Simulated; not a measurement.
# TiO2: C on a O site

Aim: put C on a O site into a supercell of TiO2, relax it, and see where its spin, its levels and any extra charge sit.

Method: DFT PBE, scalar-relativistic, plane waves, PAW.

### 1 The system as given

Symmetry: C2/m, No. 12, monoclinic system. Conventional cell: a = 12.307 Å, b = 3.767 Å, c = 6.616 Å, α = 90.00°, β = 106.95°, γ = 90.00°. Ti (site symmetry m) has 5 O at 1.78 to 2.03 Å as nearest neighbours. Ti (site symmetry m) is surrounded by 6 O at 1.86 to 2.16 Å. O (site symmetry m) is surrounded by 3 Ti at 1.86 to 2.16 Å. O (site symmetry m) is surrounded by 3 Ti at 1.94 to 2.03 Å. O (site symmetry m) is surrounded by 2 Ti at 1.78 to 1.87 Å. O (site symmetry m) is surrounded by 3 Ti at 1.96 to 2.16 Å.

Coordinates:

```
Ti O
1.0
     0.00000   -7.53387    0.00000
    -4.22525   -1.88347   -6.32897
     8.08190   -1.88347   -6.32897
Ti O
16 32
Direct
  0.17906 0.83717 0.44660
  0.67906 0.83717 0.44660
  0.42906 0.33717 0.94659
  0.92906 0.33717 0.94659
  0.17760 0.54487 0.74473
  0.42760 0.04487 0.24473
  0.67760 0.54487 0.74473
  0.92760 0.04487 0.24473
  0.07094 0.66283 0.05341
  0.57094 0.66283 0.05341
  0.32094 0.16283 0.55341
  0.82094 0.16283 0.55341
  0.07240 0.95513 0.75527
  0.32240 0.45513 0.25527
  0.57240 0.95513 0.75527
  0.82240 0.45513 0.25527
  0.09249 0.75666 0.87336
  0.34249 0.25666 0.37336
  0.59249 0.75666 0.87336
  0.84249 0.25666 0.37336
  0.17665 0.00863 0.28477
  0.67665 0.00863 0.28477
  0.42665 0.50863 0.78477
  0.92665 0.50863 0.78477
  0.00118 0.86484 0.13046
  0.50118 0.86483 0.13046
  0.25118 0.36483 0.63046
  0.75118 0.36483 0.63046
  0.15751 0.74334 0.62664
  0.40751 0.24334 0.12664
  0.65751 0.74334 0.62664
  0.90751 0.24334 0.12664
  0.08687 0.08974 0.56276
  0.33687 0.58974 0.06276
  0.58688 0.08974 0.56276
  0.83688 0.58974 0.06276
  0.24882 0.63516 0.36954
  0.74882 0.63517 0.36954
  0.49882 0.13517 0.86954
  0.99882 0.13517 0.86954
  0.16312 0.41026 0.93724
  0.41313 0.91026 0.43724
  0.66312 0.41026 0.93724
  0.91312 0.91026 0.43724
  0.07335 0.49137 0.21523
  0.57335 0.49137 0.21523
  0.32335 0.99137 0.71523
  0.82335 0.99137 0.71523
```

The runs take a perfect supercell of 48 atoms; the defect goes to fractional position (0.092, 0.757, 0.873).

### 2 The perfect supercell

input.yaml

```yaml
crystal:
  lattice:
    - [0.0, -7.533873, 0.0]
    - [-4.225251, -1.883468, -6.328967]
    - [8.081903, -1.883468, -6.328967]
  atoms:
    - { symbol: Ti, position: [0.17906, 0.837166, 0.446595] }
    - { symbol: Ti, position: [0.67906, 0.837166, 0.446595] }
    - { symbol: Ti, position: [0.42906, 0.337166, 0.946595] }
    - { symbol: Ti, position: [0.92906, 0.337166, 0.946595] }
    - { symbol: Ti, position: [0.1776, 0.544871, 0.74473] }
    - { symbol: Ti, position: [0.4276, 0.044871, 0.24473] }
    - { symbol: Ti, position: [0.6776, 0.544871, 0.74473] }
    - { symbol: Ti, position: [0.9276, 0.044871, 0.24473] }
    - { symbol: Ti, position: [0.07094, 0.662834, 0.053405] }
    - { symbol: Ti, position: [0.570941, 0.662832, 0.053405] }
    - { symbol: Ti, position: [0.32094, 0.162834, 0.553405] }
    - { symbol: Ti, position: [0.82094, 0.162834, 0.553405] }
    - { symbol: Ti, position: [0.0724, 0.955129, 0.75527] }
    - { symbol: Ti, position: [0.3224, 0.455129, 0.25527] }
    - { symbol: Ti, position: [0.5724, 0.955129, 0.75527] }
    - { symbol: Ti, position: [0.8224, 0.455129, 0.25527] }
    - { symbol: O, position: [0.092495, 0.756657, 0.873363] }
    - { symbol: O, position: [0.342495, 0.256657, 0.373363] }
    - { symbol: O, position: [0.592495, 0.756657, 0.873363] }
    - { symbol: O, position: [0.842495, 0.256657, 0.373363] }
    - { symbol: O, position: [0.176651, 0.008628, 0.284768] }
    - { symbol: O, position: [0.676651, 0.008629, 0.284768] }
    - { symbol: O, position: [0.426651, 0.508629, 0.784768] }
    - { symbol: O, position: [0.926651, 0.508629, 0.784767] }
    - { symbol: O, position: [0.001177, 0.864835, 0.130457] }
    - { symbol: O, position: [0.501177, 0.864834, 0.130457] }
    - { symbol: O, position: [0.251177, 0.364834, 0.630457] }
    - { symbol: O, position: [0.751177, 0.364834, 0.630457] }
    - { symbol: O, position: [0.157505, 0.743343, 0.626637] }
    - { symbol: O, position: [0.407505, 0.243342, 0.126637] }
    - { symbol: O, position: [0.657505, 0.743342, 0.626637] }
    - { symbol: O, position: [0.907505, 0.243342, 0.126637] }
    - { symbol: O, position: [0.086875, 0.089738, 0.562762] }
    - { symbol: O, position: [0.336875, 0.589738, 0.062762] }
    - { symbol: O, position: [0.586875, 0.089738, 0.562762] }
    - { symbol: O, position: [0.836875, 0.589739, 0.062761] }
    - { symbol: O, position: [0.248823, 0.635165, 0.369543] }
    - { symbol: O, position: [0.748823, 0.635166, 0.369543] }
    - { symbol: O, position: [0.498823, 0.135165, 0.869543] }
    - { symbol: O, position: [0.998823, 0.135165, 0.869543] }
    - { symbol: O, position: [0.163125, 0.410261, 0.937239] }
    - { symbol: O, position: [0.413125, 0.910261, 0.437239] }
    - { symbol: O, position: [0.663125, 0.410261, 0.937239] }
    - { symbol: O, position: [0.913125, 0.910261, 0.437239] }
    - { symbol: O, position: [0.073349, 0.491372, 0.215232] }
    - { symbol: O, position: [0.573349, 0.491371, 0.215232] }
    - { symbol: O, position: [0.323349, 0.991371, 0.715232] }
    - { symbol: O, position: [0.823349, 0.991371, 0.715233] }
basis:
  ecutwfc: 420
  fft_grid_basis: typed
kpoints:
  mp_grid: { grid: [2, 2, 1] }
hamiltonian:
  xc: pbe
  pseudopotentials: { kind: paw }
scf:
  occupations: { method: gaussian, width: 0.05 }
output:
  forces: true
  stress: false
  eigenvalues: true
  bader: false
  write_density: true
  volumetric_format: npy
```

Command:

```
dft run input.yaml --threads 4 --pin off --max-ram 10240MiB --backend cpu --events-out ev --progress --plain --runs-dir out
```

The log of the run (excerpt; [...] marks lines left out):

```text
Warning: the atoms were moved onto the symmetric positions of the space group found under crystal.symmetry.tolerance 1.0e-5 (fractional; no operation is sought that the atoms, as they stand in a round, miss by more than twice it, and no atom is moved by as much as it), and the run uses [...]
Warning: RAYON_NUM_THREADS=4 ignored (pool sized by the plan → 4); use --threads N
[...]
Pseudopotentials: kind: paw
Pseudopotential: Ti, paw, valence charge 12, recommended cutoff 420 eV (normal), Ti.paw
Pseudopotential: O, paw, valence charge 6, recommended cutoff 420 eV (normal), O.paw
Functional definition: PBE
[...]
Crystal: 48 atoms, lattice volume = 586.825 Å³
Basis set: ecut = 420 eV, 11453 PW (Γ), exchange–correlation on 108×108×144 points (8 copies of the dense FFT grid, shifted against one another)
[...]
k-points: 4
[...]
SCF iter   1: F=—  HF=-58220.289552 eV  |F-HF|=—  |Δ(HF+E_count)|=         —  Δρ=4.85e-3  dr2=1.22e-1  ethr=1.77e-3  ⟨swp⟩=5.0  Hψ=3608  notcnv=0  defer=16
[...]
SCF iter  11: F=-58220.280924 eV  HF=-58220.280924 eV  |F-HF|=8.23e-9  |Δ(HF+E_count)|=   6.62e-8  Δρ=2.68e-6  dr2=4.89e-8  ethr=2.60e-11  ⟨swp⟩=9.2  Hψ=3381  notcnv=0
[...]
SCF converged after 11 iterations
Free energy (F): -58220.280924 eV
[...]
E sigma→0 (E₀):  -58220.280924 eV
Fermi energy:    7.523029 eV
[...]
--- Forces (eV/Å), atoms counted from 1 ---
  atom   1  Ti     0.04837195    -0.00816123     0.18209426
  atom   2  Ti     0.04837195    -0.00816123     0.18209426
  atom   3  Ti     0.04837195    -0.00816123     0.18209426
  atom   4  Ti     0.04837195    -0.00816123     0.18209426
  atom   5  Ti    -0.01313672     0.01270153     0.06587432
  atom   6  Ti    -0.01313672     0.01270153     0.06587432
  atom   7  Ti    -0.01313672     0.01270153     0.06587432
  atom   8  Ti    -0.01313672     0.01270153     0.06587432
[...]
--- Band table (eV) ---
[...]
```

Wall time 12 s (4 threads of Arm Neoverse V2, shared host); peak memory 2.6 GiB.

### 3 Relaxing the defect cell


input.yaml

```yaml
crystal:
  lattice:
    - [0.0, -7.533873, 0.0]
    - [-4.225251, -1.883468, -6.328967]
    - [8.081903, -1.883468, -6.328967]
  atoms:
    - { symbol: Ti, position: [0.17906, 0.837166, 0.446595] }
    - { symbol: Ti, position: [0.67906, 0.837166, 0.446595] }
    - { symbol: Ti, position: [0.42906, 0.337166, 0.946595] }
    - { symbol: Ti, position: [0.92906, 0.337166, 0.946595] }
    - { symbol: Ti, position: [0.1773036077, 0.5431428677, 0.7480596276], spin: 0.5 }
    - { symbol: Ti, position: [0.4276, 0.044871, 0.24473] }
    - { symbol: Ti, position: [0.6776, 0.544871, 0.74473] }
    - { symbol: Ti, position: [0.9276, 0.044871, 0.24473] }
    - { symbol: Ti, position: [0.061506013, 0.6598048591, 0.055192268], spin: 0.5 }
    - { symbol: Ti, position: [0.570941, 0.662832, 0.053405] }
    - { symbol: Ti, position: [0.32094, 0.162834, 0.553405] }
    - { symbol: Ti, position: [0.82094, 0.162834, 0.553405] }
    - { symbol: Ti, position: [0.0690255052, 0.9543002785, 0.7540987294], spin: 0.5 }
    - { symbol: Ti, position: [0.3224, 0.455129, 0.25527] }
    - { symbol: Ti, position: [0.5724, 0.955129, 0.75527] }
    - { symbol: Ti, position: [0.8224, 0.455129, 0.25527] }
    - { symbol: C, position: [0.0924748441, 0.7560734388, 0.8693949191], spin: 0.5 }
    - { symbol: O, position: [0.342495, 0.256657, 0.373363] }
    - { symbol: O, position: [0.592495, 0.756657, 0.873363] }
    - { symbol: O, position: [0.842495, 0.256657, 0.373363] }
    - { symbol: O, position: [0.176651, 0.008628, 0.284768] }
    - { symbol: O, position: [0.676651, 0.008629, 0.284768] }
    - { symbol: O, position: [0.4295430483, 0.5093344678, 0.7861043583] }
    - { symbol: O, position: [0.9291945556, 0.5139233799, 0.7861708009] }
    - { symbol: O, position: [0.0032363395, 0.8650170131, 0.1318879765] }
    - { symbol: O, position: [0.501177, 0.864834, 0.130457] }
    - { symbol: O, position: [0.251177, 0.364834, 0.630457] }
    - { symbol: O, position: [0.751177, 0.364834, 0.630457] }
    - { symbol: O, position: [0.1517889737, 0.742423508, 0.6232450811] }
    - { symbol: O, position: [0.407505, 0.243342, 0.126637] }
    - { symbol: O, position: [0.657505, 0.743342, 0.626637] }
    - { symbol: O, position: [0.907505, 0.243342, 0.126637] }
    - { symbol: O, position: [0.086875, 0.089738, 0.562762] }
    - { symbol: O, position: [0.3334511764, 0.5875242679, 0.0628207051] }
    - { symbol: O, position: [0.586875, 0.089738, 0.562762] }
    - { symbol: O, position: [0.8376823215, 0.5881461516, 0.0644433171] }
    - { symbol: O, position: [0.248823, 0.635165, 0.369543] }
    - { symbol: O, position: [0.748823, 0.635166, 0.369543] }
    - { symbol: O, position: [0.498823, 0.135165, 0.869543] }
    - { symbol: O, position: [1.001613299, 0.1344305085, 0.8687331491] }
    - { symbol: O, position: [0.1655777329, 0.4090152089, 0.9365145985] }
    - { symbol: O, position: [0.413125, 0.910261, 0.437239] }
    - { symbol: O, position: [0.663125, 0.410261, 0.937239] }
    - { symbol: O, position: [0.913125, 0.910261, 0.437239] }
    - { symbol: O, position: [0.073349, 0.491372, 0.215232] }
    - { symbol: O, position: [0.573349, 0.491371, 0.215232] }
    - { symbol: O, position: [0.3256155526, 0.9907354454, 0.7128631674] }
    - { symbol: O, position: [0.8193657034, 0.995561628, 0.7197436406] }
magnetization:
  spin_polarized: true
basis:
  ecutwfc: 420
  fft_grid_basis: typed
kpoints:
  mp_grid: { grid: [2, 2, 1] }
hamiltonian:
  xc: pbe
  pseudopotentials: { kind: paw }
scf:
  occupations: { method: gaussian, width: 0.05 }
output:
  forces: true
  stress: false
  eigenvalues: false
  bader: false
  write_density: false
  volumetric_format: npy
  populations: true
relax:
  adjacent_minimum: "off"
  max_steps: 30
  f_tol: 0.05
```

Command:

```
dft run input.yaml --threads 4 --pin off --max-ram 10240MiB --backend cpu --events-out ev --progress --plain --runs-dir out
```

The log of the run:

```text
settings of this run that can trade accuracy for cost: output.eigenvalues: false. Do not mix this run's numbers with those of runs without the same settings; the input reference describes each key
Warning: RAYON_NUM_THREADS=4 ignored (pool sized by the plan → 4); use --threads N
Engine: dft, aarch64-unknown-linux-gnu
[... 2 set-up lines as earlier in the session ...]
Pseudopotential: C, paw, valence charge 4, recommended cutoff 420 eV (normal), C.paw
[... 2 set-up lines as earlier in the session ...]
  parameter kappa = 0.804
  parameter beta = 0.06672455060314922
  exchange = pbe_x(kappa = kappa, mu = beta*pi^2/3)
  correlation = pbe_c(beta = beta)
Crystal: 48 atoms, lattice volume = 586.825 Å³
Basis set: ecut = 420 eV, 11453 PW (Γ), exchange–correlation on 108×108×144 points (8 copies of the dense FFT grid, shifted against one another)
Bands: 240, of which v1, the nominal top of the filled ones, is band 191 counted from 1 (190 counted from 0)
Symmetry: 1 space group operations
Space group: P1 (ITA 1), of the structure as read, at distance tolerance 8.4e-5 Å
Magnetic group: BNS 1.1 (UNI 1), of the structure as read, at distance tolerance 8.4e-5 Å
k-points: 4
Non-local potential: Ti, projectors of the file, l = 0: 3, l = 1: 2, l = 2: 3, l = 3: 1
Non-local potential: C, projectors of the file, l = 0: 2, l = 1: 2, l = 2: 1
Non-local potential: O, projectors of the file, l = 0: 2, l = 1: 2, l = 2: 1
PAW form: soft (Blöchl's): semilocal exchange-correlation on the pseudo side does not see the compensation charge
PAW one-centre angular grid: Ti, 590 points (default); XC on 64 Gauss nodes
PAW one-centre angular grid: C, 110 points (default); XC on 64 Gauss nodes
PAW one-centre angular grid: O, 110 points (default); XC on 64 Gauss nodes
Initial density: superposition of atomic densities (chi_scale 0.1, normalization cell, long waves kept (reshape's long-wave potential 0.28 eV rms))
Starting moments: Σ|m| = 2 μB on 4 of 48 sites
Initial wavefunctions: pseudopotential atomic-orbital guess
Functional: x = pbe(κ = 0.804, μ = 0.2195149727645171), c = pbe(β = 0.06672455060314922)
SCF iter   1: F=—  HF=-57897.360924 eV  |F-HF|=—  |Δ(HF+E_count)|=         —  Δρ=3.13e-2 (↑3.13e-2 ↓3.07e-2)  dr2=2.57e1  dr2_m=3.77e-1  M=2.000 μB ∫|m|=2.100 μB  β_m=0.30  ethr=3.10e-3  ⟨swp⟩=4.8  Hψ=7082  notcnv=0  defer=96
Mixer restart at iter 1: flushing history
preconditioner: auto → Resta (q_TF=auto, 2.540 Å⁻¹)  ε∞=7.3  [insulator: Δε(μ)=0.280 eV  Ē_g=9.726 eV  σ=0.050 eV  W_gap=1.00  n_scr=158 (ndim 8)  ℏωp=24.4 eV  f_vac=0.044  D(μ)=0.00/eV (n_scr^D=0)  ε∞_Penn≈7.3]
spin=Collinear: Resta preconditioning applied to the charge; magnetization (m = ρ↑ − ρ↓) channel mixes plain (no charge-response kernel on spin).
SCF iter   2: F=—  HF=-57896.815772 eV  |F-HF|=—  |Δ(HF+E_count)|=   5.45e-1  Δρ=2.16e-2 (↑2.16e-2 ↓2.15e-2)  dr2=1.32e1  dr2_m=2.21e-1  M=2.000 μB ∫|m|=2.085 μB  β_m=0.55  ethr=3.10e-3  ⟨swp⟩=2.0  Hψ=3035  notcnv=0  defer=333
SCF iter   3: F=—  HF=-57897.473016 eV  |F-HF|=—  |Δ(HF+E_count)|=   6.57e-1  Δρ=1.15e-2 (↑1.15e-2 ↓1.09e-2)  dr2=4.08e0  dr2_m=3.34e-2  M=2.000 μB ∫|m|=2.058 μB  β_m=0.54  ethr=3.10e-3  ⟨swp⟩=2.5  Hψ=2755  notcnv=0  defer=333
SCF iter   4: F=—  HF=-57896.598025 eV  |F-HF|=—  |Δ(HF+E_count)|=   8.75e-1  Δρ=4.70e-3 (↑4.70e-3 ↓4.38e-3)  dr2=5.85e-1  dr2_m=3.02e-3  M=2.000 μB ∫|m|=2.065 μB  β_m=0.62  ethr=1.07e-3  ⟨swp⟩=2.0  Hψ=3041  notcnv=0  defer=327
SCF iter   5: F=—  HF=-57896.888138 eV  |F-HF|=—  |Δ(HF+E_count)|=   2.90e-1  Δρ=2.64e-3 (↑2.55e-3 ↓2.64e-3)  dr2=2.09e-1  dr2_m=5.65e-4  M=2.000 μB ∫|m|=2.072 μB  β_m=0.71  ethr=1.53e-4  ⟨swp⟩=2.1  Hψ=2937  notcnv=0  defer=324
SCF iter   6: F=—  HF=-57896.967867 eV  |F-HF|=—  |Δ(HF+E_count)|=         —  Δρ=1.60e-3 (↑1.60e-3 ↓1.52e-3)  dr2=8.25e-2  dr2_m=4.18e-4  M=2.000 μB ∫|m|=2.079 μB  β_m=0.71  ethr=5.46e-5  ⟨swp⟩=2.0  Hψ=2828  notcnv=0  defer=324
[... 110 lines left out ...]
    - { symbol: O, position: [0.5907922418588718, 0.7593173275850555, 0.8740710605840462] }
    - { symbol: O, position: [0.836825204861357, 0.25544072421129027, 0.3740883382798662] }
    - { symbol: O, position: [0.17685216233904, 0.009612691934260814, 0.2845075224330553] }
    - { symbol: O, position: [0.6762124262143008, 0.005361503627623387, 0.28525724811425424] }
    - { symbol: O, position: [0.42340024004424254, 0.5123873054449029, 0.785185267872788] }
    - { symbol: O, position: [0.9266316300430761, 0.5138057994127068, 0.7856948088902681] }
    - { symbol: O, position: [0.00016215866851393423, 0.86274022215419, 0.13765741115118751] }
    - { symbol: O, position: [0.5013874869184001, 0.8615331347302172, 0.1316653534785134] }
    - { symbol: O, position: [0.2512776978085888, 0.3655619692278035, 0.6267752818918036] }
    - { symbol: O, position: [0.7503863112541802, 0.3666151147571931, 0.6323377035336842] }
    - { symbol: O, position: [0.15719994960798372, 0.7437044629845524, 0.6235859514504075] }
    - { symbol: O, position: [0.4115365647274356, 0.23938546244719466, 0.12526427134950913] }
    - { symbol: O, position: [0.6564206007870004, 0.7440635190489803, 0.6271641090089817] }
    - { symbol: O, position: [0.9046360322230358, 0.24087560096966418, 0.12656950712623824] }
    - { symbol: O, position: [0.08705795041477427, 0.09415756697850758, 0.5558109792306889] }
    - { symbol: O, position: [0.33696083240232383, 0.5871825662358259, 0.06685436222167818] }
    - { symbol: O, position: [0.5871405445476142, 0.0916631059080717, 0.5608215914415264] }
    - { symbol: O, position: [0.8356946028228356, 0.5880434894537341, 0.06686120802593018] }
    - { symbol: O, position: [0.24953129529222, 0.6343310784958234, 0.3673106079832073] }
    - { symbol: O, position: [0.748995987047713, 0.6334285196075505, 0.36956834384394605] }
    - { symbol: O, position: [0.49898918915608304, 0.13748399237724107, 0.8666447101157473] }
    - { symbol: O, position: [0.9971316102329104, 0.14056861220101813, 0.8663724416323297] }
    - { symbol: O, position: [0.16396676835047874, 0.40538994106144655, 0.9381748605081094] }
    - { symbol: O, position: [0.4136790652477246, 0.9079816221193593, 0.4367566999129502] }
    - { symbol: O, position: [0.6621965440627317, 0.4126106598142354, 0.9360734700932053] }
    - { symbol: O, position: [0.9135785744668068, 0.9072936255485253, 0.436179651691383] }
    - { symbol: O, position: [0.07513312593180793, 0.47561571188135604, 0.2233876665576636] }
    - { symbol: O, position: [0.5736862589853364, 0.48970901847027826, 0.2162845844627711] }
    - { symbol: O, position: [0.3250728715414282, 0.995784731735662, 0.7121028596305005] }
    - { symbol: O, position: [0.8209259128559419, 0.9953523314823207, 0.7124813413035533] }
--- Löwdin populations: 48 sites ---
  site symbol       q [e]    m [muB]
     0     Ti     10.6609     0.0030
     1     Ti     10.6555     0.0009
     2     Ti     10.6552     0.0021
     3     Ti     10.6586     0.0113
     4     Ti     10.6748     0.0707
     5     Ti     10.6421    -0.0000
     6     Ti     10.6389     0.0072
     7     Ti     10.6467     0.0092
     8     Ti     10.7441     0.0660
     9     Ti     10.6519     0.0001
    10     Ti     10.6629     0.0090
    11     Ti     10.6621     0.0050
    12     Ti     10.7366     0.1108
    13     Ti     10.6519     0.0033
    14     Ti     10.6365    -0.0006
    15     Ti     10.6521     0.0038
    16      C      4.4812     1.3582
    17      O      6.6318     0.0028
    18      O      6.6451     0.0019
    19      O      6.6346     0.0021
    20      O      6.6551     0.0000
    21      O      6.6501     0.0002
    22      O      6.6547     0.0274
    23      O      6.6552     0.0271
    24      O      6.5317     0.0344
    25      O      6.5382     0.0005
    26      O      6.5397     0.0321
    27      O      6.5462     0.0036
    28      O      6.6304     0.0297
    29      O      6.6406     0.0010
    30      O      6.6455     0.0007
    31      O      6.6431     0.0063
    32      O      6.7060     0.0198
    33      O      6.6995     0.0161
    34      O      6.6988     0.0016
    35      O      6.7012     0.0162
    36      O      6.5439     0.0018
    37      O      6.5427     0.0006
    38      O      6.5399     0.0026
    39      O      6.5337     0.0277
    40      O      6.6949     0.0284
    41      O      6.7081     0.0012
    42      O      6.7151     0.0012
    43      O      6.7050     0.0004
    44      O      6.6588     0.0082
    45      O      6.6486     0.0024
    46      O      6.6475     0.0178
    47      O      6.6472     0.0160
  spilling = 0.003286 (of n_electrons = 382.000000)
settings of this run that can trade accuracy for cost: output.eigenvalues: false. Do not mix this run's numbers with those of runs without the same settings; the input reference describes each key
```

It took 2.9 min on 4 threads of Arm Neoverse V2, shared host; peak memory 3 GiB.

```
step  energy from step 1 (eV)  largest force component (eV/Å)
   1                    0.000                           3.966
   2                   -0.538                           1.549
   3                   -0.603                           0.531
   4                   -0.688                           0.137
   5                   -0.693                           0.072
   6                   -0.695                           0.033
```

[end of part 1 of 4]
